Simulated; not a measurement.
# HF on ZnO (100), part 2 of 4

This session takes ZnO and sets out to adsorb HF from several starts and take the binding apart.

DFT PBE, scalar-relativistic, plane waves, PAW. The steps go on from the part before.

## 3. HF, tilted, over a hollow (nearest Zn) site

File input.yaml:

```yaml
crystal:
  lattice:
    - [6.5589506404, 0.0, 0.0]
    - [0.0, 5.2931304652, 0.0]
    - [0.0, 0.0, 25.1773208562]
  atoms:
    - { symbol: Zn, position: [0.5, 0.9984973118, 0.3177462783] }
    - { symbol: Zn, position: [0.0, 0.9984973118, 0.3177462783] }
    - { symbol: O, position: [0.5, 0.6194026882, 0.3177462783] }
    - { symbol: O, position: [0.0, 0.6194026882, 0.3177462783] }
    - { symbol: Zn, position: [0.75, 0.4984973118, 0.3553476969] }
    - { symbol: Zn, position: [0.25, 0.4984973118, 0.3553476969] }
    - { symbol: O, position: [0.75, 0.1194026882, 0.3553476969] }
    - { symbol: O, position: [0.25, 0.1194026882, 0.3553476969] }
    - { symbol: Zn, position: [0.75, 0.9984973118, 0.430550534] }
    - { symbol: Zn, position: [0.25, 0.9984973118, 0.430550534] }
    - { symbol: O, position: [0.75, 0.6194026882, 0.430550534] }
    - { symbol: O, position: [0.25, 0.6194026882, 0.430550534] }
    - { symbol: Zn, position: [0.0, 0.4939173411, 0.4652128873] }
    - { symbol: Zn, position: [0.5, 0.4939173411, 0.4652128873] }
    - { symbol: O, position: [0.0, 0.1171899302, 0.4671333451] }
    - { symbol: O, position: [0.5, 0.1171899302, 0.4671333451] }
    - { symbol: Zn, position: [0.0, 0.9949963567, 0.5466267795] }
    - { symbol: Zn, position: [0.5, 0.9949963567, 0.5466267795] }
    - { symbol: O, position: [0.0, 0.6174182997, 0.5428548045] }
    - { symbol: O, position: [0.5, 0.6174182997, 0.5428548045] }
    - { symbol: Zn, position: [0.25, 0.4589359628, 0.5666393877] }
    - { symbol: Zn, position: [0.75, 0.4589359628, 0.5666393877] }
    - { symbol: O, position: [0.25, 0.1117111678, 0.5788223003] }
    - { symbol: O, position: [0.75, 0.1117111678, 0.5788223003] }
    - { symbol: F, position: [0.0833333333, 0.3571168731, 0.670968721] }
    - { symbol: H, position: [0.1714268778, 0.4473629561, 0.692829665] }
basis:
  ecutwfc: 420
kpoints:
  mp_grid: { grid: [3, 3, 1] }
hamiltonian:
  xc: pbe
scf:
  occupations: { method: gaussian, width: 0.05 }
output:
  forces: true
  eigenvalues: true
  write_density: true
  write_potential: true
  elf: true
  volumetric_format: npy
relax:
  adjacent_minimum: "off"
  f_tol: 0.04
  max_steps: 100
  constraints: [{ sites: [0, 1, 2, 3, 4, 5, 6, 7, 8, 9, 10, 11] }]
efield:
  axis: 3
  dipole_correction: true
  ramp_width: 0.04
```

The run is started by

```
$ dft run input.yaml --threads 4 --pin off --max-ram 10240MiB --backend cpu --events-out ev --progress --plain --runs-dir out
```

Log:

```text
Warning: RAYON_NUM_THREADS=4 ignored (pool sized by the plan → 4); use --threads N
Engine: dft, aarch64-unknown-linux-gnu
Pseudopotentials: kind: paw
Pseudopotential: Zn, paw, valence charge 12, recommended cutoff 420 eV (normal), Zn.paw
Pseudopotential: O, paw, valence charge 6, recommended cutoff 420 eV (normal), O.paw
Pseudopotential: F, paw, valence charge 7, recommended cutoff 420 eV (normal), F.paw
Pseudopotential: H, paw, valence charge 1, recommended cutoff 420 eV (normal), H.paw
Functional definition: PBE
  parameter kappa = 0.804
  parameter beta = 0.06672455060314922
  exchange = pbe_x(kappa = kappa, mu = beta*pi^2/3)
  correlation = pbe_c(beta = beta)
Crystal: 26 atoms, lattice volume = 874.091 Å³
Basis set: ecut = 420 eV, 17021 PW (Γ), exchange–correlation on 90×72×360 points (8 copies of the dense FFT grid, shifted against one another)
Bands: 138, of which v1, the nominal top of the filled ones, is band 112 counted from 1 (111 counted from 0)
Symmetry: 1 space group operations
Space group: P1 (ITA 1), of the structure as read, at distance tolerance 9.6e-5 Å
k-points: 5 of 9 (time reversal used)
Non-local potential: Zn, projectors of the file, l = 0: 2, l = 1: 2, l = 2: 3, l = 3: 1
Non-local potential: O, projectors of the file, l = 0: 2, l = 1: 2, l = 2: 1
Non-local potential: F, projectors of the file, l = 0: 2, l = 1: 2, l = 2: 1
Non-local potential: H, projectors of the file, l = 0: 2, l = 1: 1
PAW form: soft (Blöchl's): semilocal exchange-correlation on the pseudo side does not see the compensation charge
PAW one-centre angular grid: Zn, 590 points (default); XC on 64 Gauss nodes
PAW one-centre angular grid: O, 110 points (default); XC on 64 Gauss nodes
PAW one-centre angular grid: F, 110 points (default); XC on 64 Gauss nodes
PAW one-centre angular grid: H, 110 points (default); XC on 64 Gauss nodes
Initial density: superposition of atomic densities (neutral atoms: chi_scale 0, normalization atom), corrected by the library's trained network
Initial wavefunctions: pseudopotential atomic-orbital guess
Functional: x = pbe(κ = 0.804, μ = 0.2195149727645171), c = pbe(β = 0.06672455060314922)
SCF iter   1: F=—  HF=-47461.960297 eV  |F-HF|=—  |Δ(HF+E_count)|=         —  Δρ=1.70e-3  dr2=6.09e-2  ethr=1.77e-3  p=-0.016 e·Å  D=-3.25e-3 V/Å  ΔV_dip=0.08 eV  dr2_dipole=1.18e-3  V_vac-E_F(+/−)=4.82/4.74 eV  ⟨swp⟩=7.0  Hψ=3041  notcnv=0  defer=78
efield: sawtooth ramp at fractional position 0.9853 (placed from the atoms, in the widest stretch of the axis that holds none; the zero of the levels goes with the place), width 0.0400; the density the first Hamiltonian is built on has a dipole p = -0.016 e·Å; the dipole correction subtracts the counter field D = -3.25e-3 V/Å, which shifts the + side's vacuum level by +0.08 eV against the − side's; the planar-averaged density in the ramp window peaks in size at 5.8e-6 e/Å³
preconditioner: auto → Resta (q_TF=auto, 2.174 Å⁻¹)  ε∞=3.7  [insulator: Δε(μ)=0.677 eV  Ē_g=11.528 eV  σ=0.050 eV  W_gap=1.00  n_scr=146 (ndim 8)  ℏωp=18.8 eV  f_vac=0.616  D(μ)=0.00/eV (n_scr^D=0)  ε∞_Penn≈3.7  vacuum switching on, ρ_ref=9.6e-3 e/Å³]
SCF iter   2: F=—  HF=-47461.950210 eV  |F-HF|=—  |Δ(HF+E_count)|=   1.01e-2  Δρ=8.82e-4  dr2=1.66e-2  ethr=2.72e-5  p=0.063 e·Å  D=1.30e-2 V/Å  ΔV_dip=-0.33 eV  dr2_dipole=1.75e-4  V_vac-E_F(+/−)=4.46/4.79 eV  ⟨swp⟩=2.0  Hψ=1321  notcnv=0  defer=98
SCF iter   3: F=—  HF=-47461.946834 eV  |F-HF|=—  |Δ(HF+E_count)|=   3.38e-3  Δρ=8.88e-4  dr2=7.65e-3  ethr=7.43e-6  p=0.123 e·Å  D=2.55e-2 V/Å  ΔV_dip=-0.64 eV  dr2_dipole=2.82e-5  V_vac-E_F(+/−)=4.17/4.81 eV  ⟨swp⟩=2.0  Hψ=1181  notcnv=0  defer=98
SCF iter   4: F=—  HF=-47461.945204 eV  |F-HF|=—  |Δ(HF+E_count)|=   1.63e-3  Δρ=2.02e-4  dr2=3.08e-4  ethr=3.41e-6  p=0.141 e·Å  D=2.91e-2 V/Å  ΔV_dip=-0.73 eV  dr2_dipole=1.88e-6  V_vac-E_F(+/−)=4.07/4.80 eV  ⟨swp⟩=2.0  Hψ=1218  notcnv=0  defer=98
SCF iter   5: F=—  HF=-47461.945527 eV  |F-HF|=—  |Δ(HF+E_count)|=   3.23e-4  Δρ=1.65e-4  dr2=2.06e-4  ethr=1.38e-7  p=0.140 e·Å  D=2.90e-2 V/Å  ΔV_dip=-0.73 eV  dr2_dipole=4.55e-6  V_vac-E_F(+/−)=4.07/4.80 eV  ⟨swp⟩=2.2  Hψ=1153  notcnv=0  defer=98
SCF iter   6: F=-47461.945506 eV  HF=-47461.945505 eV  |F-HF|=1.67e-6  |Δ(HF+E_count)|=   2.25e-5  Δρ=4.18e-5  dr2=1.53e-5  ethr=1.79e-8  p=0.141 e·Å  D=2.91e-2 V/Å  ΔV_dip=-0.73 eV  dr2_dipole=2.28e-7  V_vac-E_F(+/−)=4.06/4.80 eV  ⟨swp⟩=26.6  Hψ=8824  notcnv=0
SCF 1 converged in 6 iterations: F = -47461.945506 eV  dr2 = 1.53e-5
relax step   1: F+E_penalty+E_count = -47461.94550636 eV  Δ(F+E_penalty+E_count) = +0.000e0 eV  max|allowed force component| = 1.501e-1 eV/Å  Δτ_max = 0.0000 Å  (6 SCF iters, dr2 threshold 4.00e-5 eV, accepted)
[... from here on, the SCF cycles and remarks between the steps are left out, and one step in 5 is shown ...]
relax step   2: F+E_penalty+E_count = -47461.98065699 eV  Δ(F+E_penalty+E_count) = -3.515e-2 eV  max|allowed force component| = 3.879e-1 eV/Å  Δτ_max = 0.1949 Å  (9 SCF iters, accepted)
relax step   5: F+E_penalty+E_count = -47462.03171270 eV  Δ(F+E_penalty+E_count) = -1.380e-2 eV  max|allowed force component| = 1.211e-1 eV/Å  Δτ_max = 0.2000 Å  (8 SCF iters, accepted)
relax step  10: F+E_penalty+E_count = -47462.08145855 eV  Δ(F+E_penalty+E_count) = -1.341e-2 eV  max|allowed force component| = 6.272e-1 eV/Å  Δτ_max = 0.0933 Å  (8 SCF iters, accepted)
relax step  15: F+E_penalty+E_count = -47462.24341384 eV  Δ(F+E_penalty+E_count) = -4.433e-2 eV  max|allowed force component| = 5.474e-1 eV/Å  Δτ_max = 0.1957 Å  (6 SCF iters, dr2 threshold 1.00e-4 eV, accepted)
relax step  20: F+E_penalty+E_count = -47462.53032872 eV  Δ(F+E_penalty+E_count) = -6.675e-2 eV  max|allowed force component| = 1.691e-1 eV/Å  Δτ_max = 0.1981 Å  (6 SCF iters, dr2 threshold 1.62e-5 eV, accepted)
relax step  25: F+E_penalty+E_count = -47462.84010791 eV  Δ(F+E_penalty+E_count) = -1.276e-1 eV  max|allowed force component| = 1.312e0 eV/Å  Δτ_max = 0.1927 Å  (6 SCF iters, dr2 threshold 1.00e-4 eV, accepted)
relax step  30: F+E_penalty+E_count = -47462.94168723 eV  Δ(F+E_penalty+E_count) = +6.385e-2 eV  max|allowed force component| = 2.866e0 eV/Å  Δτ_max = 0.1962 Å  (6 SCF iters, dr2 threshold 6.42e-6 eV, rejected (line search))
relax step  35: F+E_penalty+E_count = -47463.11124342 eV  Δ(F+E_penalty+E_count) = -3.786e-2 eV  max|allowed force component| = 5.917e-1 eV/Å  Δτ_max = 0.1950 Å  (5 SCF iters, dr2 threshold 1.00e-4 eV, accepted)
relax step  40: F+E_penalty+E_count = -47463.34351555 eV  Δ(F+E_penalty+E_count) = +4.460e-3 eV  max|allowed force component| = 3.683e-1 eV/Å  Δτ_max = 0.0613 Å  (6 SCF iters, dr2 threshold 5.06e-5 eV, rejected (line search))
relax step  41: F+E_penalty+E_count = -47463.35510071 eV  Δ(F+E_penalty+E_count) = -7.125e-3 eV  max|allowed force component| = 2.986e-2 eV/Å  Δτ_max = 0.0298 Å  (8 SCF iters, accepted)
WARN: The output density's exchange-correlation potential varies sharply where the density is thin. Do not read a vacuum level from v_tot or v_xc, or from such a field of the output density. On a cell that repeats whose density bears no net charge and no dipole along the vacuum's axis use v_es (v_loc + v_h of the components); under efield.dipole_correction with no amplitude use v_es + v_field, which holds any external_charges[].barrier, or the levels of the report's work_function block, which leave it out; under a non-zero efield.amplitude the vacuum is tilted and has no level; on a cell that repeats and bears such a dipole with no correction it is tilted too, and efield.dipole_correction with no amplitude gives each side of its ramp a level where efield: is served; in a cell that repeats whose density bears a net charge (total_charge, or a fill off its count) it is curved and has none; of a slab under crystal.periodic whose density bears no net charge use v_es, which has a level on each side, short of where the two are joined; of another it falls or rises all the way out and has none; of a slab beside external_charges read slab_vacuum_level instead, which it has where they leave it neutral. The grid or the basis barely resolves most such structure, and the values can differ between equally converged runs; as a rule a tighter scf.convergence.dr2_threshold does not remove it. Where the density itself ripples (under the LDA too) a higher basis.ecutwfc lessens it. The files hold the spikes' plane waves up to the density's cutoff. Files: v_tot_of_output_density and the like, and their columns of v_z.tsv (output.write_potential); v_xc_of_output_density and the like, and their columns of v_comp_z.tsv (output.write_potential_components). Measured: with its Gaussian average of σ = 0.25 Å subtracted twice, the exchange-correlation potential is over 0.1 eV at 221 of the grid points where the equally averaged density (valence and model cores) is under 1e-3 e/Å³, and 0.203 eV at the most among them, at an averaged density of 9.1e-4 e/Å³. The input density's (outcome.potential() and, of a run that writes arrays, v_tot and v_xc) is over 0.1 eV, so measured, at 72 points of its own thin density, 0.203 eV at the most. See output.write_potential in the manual, Limitations
SCF converged after 8 iterations
Free energy (F): -47463.355101 eV
Harris-Foulkes:  -47463.355101 eV  (|F-HF|=5.57e-9)
Internal energy: -47463.355101 eV  (E = F + TS)
E sigma→0 (E₀):  -47463.355101 eV
Fermi energy:    -1.211508 eV
Dipole field:    D = -0.067465 V/Å  (p = -0.325891 e·Å, saw-weighted, corrected)
Work function:   Φ+ = 6.4972 eV   Φ− = 4.7986 eV
Levels:          The Fermi level and band energies are counted from a zero that moves with the ramp; work functions are not
--- Per-component energies (eV) ---
  E_band       = -1618.224045
  E_kinetic    = 3872.383790
  E_local      = -262595.185078  (includes V_loc(G=0)·N_el)
  E_nonlocal   = 8082.562265
  E_hartree    = 128111.735227
  E_xc         = -2600.576593
  E_vxc        = -1841.787126  (∫ρ·V_xc dr)
  E_paw        = -24081.412450  (= ΣΔE_a)
  E_vpaw       = -5340.753995  (= ΣTr[D̂ρ^β])
  E_aug_tail   = 0.025647  (compensation charges beyond the density's cutoff)
  E_efield     = 0.010993  (sawtooth field / dipole correction)
  E_vefield    = -18.940321  (∫n·V_field dr)
  E_ewald      = 101747.101099
  E_smearing   = -0.000000  (= −TS)
  E_closure    = 0.000000  (closes the sum)
  Σ components = -47463.355101   (vs F -47463.355101, Δ=0.00e0)
--- Forces (eV/Å), atoms counted from 1 ---
  atom   1  Zn    -0.00517251    -1.38462471     1.17763098
  atom   2  Zn     0.00517139    -1.38462574     1.17763741
  atom   3  O      0.00064525     0.74753243     0.20819161
  atom   4  O     -0.00065110     0.74753426     0.20819543
  atom   5  Zn    -0.00000170     0.68518804    -0.83596205
  atom   6  Zn    -0.00000179     0.68186477    -0.85176785
  atom   7  O     -0.00001429     0.06750852    -0.94048641
  atom   8  O      0.00002580     0.06844834    -0.96873756
  atom   9  Zn    -0.00011720    -0.17746214     0.20987055
  atom  10  Zn     0.00021282    -0.21230834     0.16309166
  atom  11  O     -0.00008193     0.02383302     0.33872590
  atom  12  O      0.00002899     0.07883760     0.17087996
  atom  13  Zn     0.00167354    -0.00181683    -0.00546301
  atom  14  Zn    -0.00186066    -0.00179777    -0.00545052
  atom  15  O      0.00016119     0.00581420    -0.00476663
  atom  16  O     -0.00015049     0.00580500    -0.00506755
  atom  17  Zn    -0.00561558     0.00647870    -0.00579553
  atom  18  Zn     0.00538308     0.00633976    -0.00623684
  atom  19  O     -0.00268174     0.00143568     0.00204013
  atom  20  O      0.00308722     0.00146807     0.00159599
  atom  21  Zn    -0.00017635     0.01882122     0.02190196
  atom  22  Zn     0.00056809    -0.00952647    -0.00614753
  atom  23  O     -0.00033284    -0.00394780     0.00594053
  atom  24  O      0.00006926     0.02026788     0.00322454
  atom  25  F      0.00001090    -0.00215272    -0.02985863
  atom  26  H     -0.00017805     0.01113475    -0.02324291
  max |Σ_I F_I| component: 5.63e-5 eV/Å
--- Band table (eV; the first three rows and the last of 5) ---
[... 4 lines left out ...]
--- Relaxed structure (41 steps of the walk, 38 accepted, 0 SCFs on fresh bases) ---
  F+E_penalty+E_count = -47463.35510071 eV   max|allowed force component| = 2.986e-2 eV/Å
  atoms:
    - { symbol: Zn, position: [0.5, 0.9984973118, 0.31774627829999996] }
    - { symbol: Zn, position: [0.0, 0.9984973118, 0.31774627829999996] }
    - { symbol: O, position: [0.5, 0.6194026882, 0.31774627829999996] }
    - { symbol: O, position: [0.0, 0.6194026882, 0.31774627829999996] }
    - { symbol: Zn, position: [0.75, 0.49849731179999995, 0.35534769689999995] }
    - { symbol: Zn, position: [0.25, 0.49849731179999995, 0.35534769689999995] }
    - { symbol: O, position: [0.75, 0.11940268819999998, 0.35534769689999995] }
    - { symbol: O, position: [0.25, 0.11940268819999998, 0.35534769689999995] }
    - { symbol: Zn, position: [0.75, 0.9984973118, 0.43055053399999993] }
    - { symbol: Zn, position: [0.25, 0.9984973118, 0.43055053399999993] }
    - { symbol: O, position: [0.75, 0.6194026882, 0.43055053399999993] }
    - { symbol: O, position: [0.25, 0.6194026882, 0.43055053399999993] }
    - { symbol: Zn, position: [0.0020852045583802875, 0.4982642842180714, 0.46690865250253144] }
    - { symbol: Zn, position: [0.497916285921049, 0.49826310341594016, 0.4669084525156351] }
    - { symbol: O, position: [0.0011443014022744199, 0.1185001183662668, 0.46748979269219143] }
    - { symbol: O, position: [0.4988573765148248, 0.11849877737489703, 0.46749235037255976] }
    - { symbol: Zn, position: [-0.008164259604823474, 0.9943504666695494, 0.5440768987349942] }
    - { symbol: Zn, position: [0.508177586412407, 0.9943514620913487, 0.5440806135260533] }
    - { symbol: O, position: [0.004255993597034684, 0.6186152157852891, 0.5430670625795988] }
    - { symbol: O, position: [0.49570198395425324, 0.6186204297657208, 0.5430684576585851] }
    - { symbol: Zn, position: [0.24998144338514153, 0.5057959217422486, 0.5858225682224428] }
    - { symbol: Zn, position: [0.7499723784107231, 0.472777266670768, 0.5674963571815012] }
    - { symbol: O, position: [0.25000870193167707, 0.12824193894827107, 0.5808126315687314] }
    - { symbol: O, position: [0.7500076183801072, 0.12178254150657278, 0.5779913073848941] }
    - { symbol: F, position: [0.24998746022098933, 0.7435562692619626, 0.64190630286205] }
    - { symbol: H, position: [0.2500060772349733, 0.014152050052125956, 0.6132988435045686] }
```

It took 23 min on 4 threads of Arm Neoverse V2, shared host; peak memory 2.6 GiB.

The steps of the relaxation:

```
step  E - E(step 1) (eV/cell)  largest force component (eV/Å)
   1                   0.0000                          0.1501
   2                  -0.0352                          0.3879
   3                  -0.0482                          0.7815
   4                  -0.0724                          0.1456
   5                  -0.0862                          0.1211
   6                  -0.0889                          0.9857
   7                  -0.0941                          0.9103
   8                  -0.1225                          0.3998
   9                  -0.1135                          1.2530
  10                  -0.1360                          0.6272
  11                  -0.1576                          0.5454
  12                  -0.1829                          0.7650
  13                  -0.2094                          1.3154
  14                  -0.2536                          1.0049
  15                  -0.2979                          0.5474
  16                  -0.3405                          0.2406
  17                  -0.3900                          0.3659
  18                  -0.4503                          0.3684
  19                  -0.5181                          0.2166
  20                  -0.5848                          0.1691
  21                  -0.6274                          0.2109
  22                  -0.6587                          0.2084
  23                  -0.6903                          0.1995
  24                  -0.7670                          0.7543
  25                  -0.8946                          1.3120
  26                  -0.9655                          1.2206
  27                  -1.0138                          0.8073
  28                  -1.0574                          0.2984
  29                  -1.0600                          0.2168
  30                  -0.9962                          2.8656
  31                  -1.0803                          0.2797
  32                  -1.0896                          0.1343
  33                  -1.1044                          0.2662
  34                  -1.1279                          0.4956
  35                  -1.1657                          0.5917
  36                  -1.2234                          0.5273
  37                  -1.2912                          0.4115
  38                  -1.3680                          0.3131
  39                  -1.4025                          0.2956
  40                  -1.3980                          0.3683
  41                  -1.4096                          0.0299
```

Step 1 is the start. Steps 9, 30, 40 were tried and not accepted.

Read from this run: gap on the mesh 0.71 eV; ionisation potential 6.85 eV (top face), 5.16 eV (bottom face); electron affinity 6.14 eV (top face), 4.44 eV (bottom face); dipole along +c -0.326 e·Å per cell.

Plane-averaged electrostatic potential energy of an electron across the slab, counted from the valence-band top:

(z (Å), V (eV)): (2.24, 5.16), (2.52, 5.16), (3.08, 5.16), (3.36, 5.16), (3.92, 5.16), (4.20, 5.16), (4.76, 5.15), (5.04, 5.15), (5.59, 5.13), (5.87, 5.11), (6.15, 5.06), (6.71, 4.67), (6.99, 4.06), (7.55, -1.53), (7.83, -4.86), (8.39, -6.80), (8.67, -6.59), (9.23, -3.88), (9.51, -0.37), (10.07, 1.67), (10.35, -1.50), (10.63, -4.85), (11.19, -7.21), (11.47, -7.06), (12.03, -4.24), (12.31, -0.68), (12.87, 2.01), (13.15, -0.99), (13.71, -7.27), (13.99, -7.79), (14.27, -7.40), (14.83, -3.79), (15.11, -0.32), (15.67, 3.42), (15.95, 3.80), (16.51, 5.13), (16.78, 6.27), (17.34, 6.79), (17.62, 6.83), (18.18, 6.85), (18.46, 6.85), (18.74, 6.85), (19.30, 6.85), (19.58, 6.85), (20.14, 6.85), (20.42, 6.85), (20.98, 6.85), (21.26, 6.85), (21.82, 6.85), (22.10, 6.85)

Density in a lattice plane of the grid's cell (edges 5.29 and 25.18 Å, at 0.250 of the third edge), which holds Zn and O and F and H.

Ten even steps from ' ' (0.00 e/Å³) to '@' (30.48 e/Å³):
```
            
            
            
            
            
            
        ....
      --    
            
            
..          
            
  ..  @@    
            
            
            
            
            
            
            
```
Columns run along the first of these edges and rows up along the second, over one cell in 6 and 20 even steps from the bottom left corner. Atoms in the plane (fractional): Zn at (0.50, 0.36), O at (0.12, 0.36), Zn at (1.00, 0.43), O at (0.62, 0.43), Zn at (0.51, 0.59), O at (0.13, 0.58), F at (0.74, 0.64), H at (0.01, 0.61).

ELF in the same plane.

Values, 12 rows by 6 columns:
```
0.00 0.00 0.00 0.00 0.00 0.00
0.00 0.00 0.00 0.00 0.00 0.00
0.00 0.00 0.00 0.00 0.00 0.00
0.07 0.01 0.01 0.15 0.79 0.73
0.73 0.53 0.15 0.00 0.17 0.03
0.03 0.02 0.01 0.03 0.02 0.02
0.01 0.16 0.04 0.76 0.76 0.16
0.70 0.79 0.13 0.06 0.14 0.04
0.02 0.01 0.00 0.00 0.00 0.01
0.00 0.00 0.00 0.00 0.00 0.00
0.00 0.00 0.00 0.00 0.00 0.00
0.00 0.00 0.00 0.00 0.00 0.00
```
Columns run along the first of these edges and rows up along the second, over one cell in 6 and 12 even steps from the bottom left corner. Atoms in the plane (fractional): Zn at (0.50, 0.36), O at (0.12, 0.36), Zn at (1.00, 0.43), O at (0.62, 0.43), Zn at (0.51, 0.59), O at (0.13, 0.58), F at (0.74, 0.64), H at (0.01, 0.61).

Both are smooth fields of the valence electrons: close to the nuclei they are not physical.

Outside the cores ELF peaks at 0.96 at H; 0.87 beside O, off the lines to its neighbours, 0.6 Å from O; 0.84 in the shell around O, 0.5 Å from O.

(Part 2 of 4 ends here.)
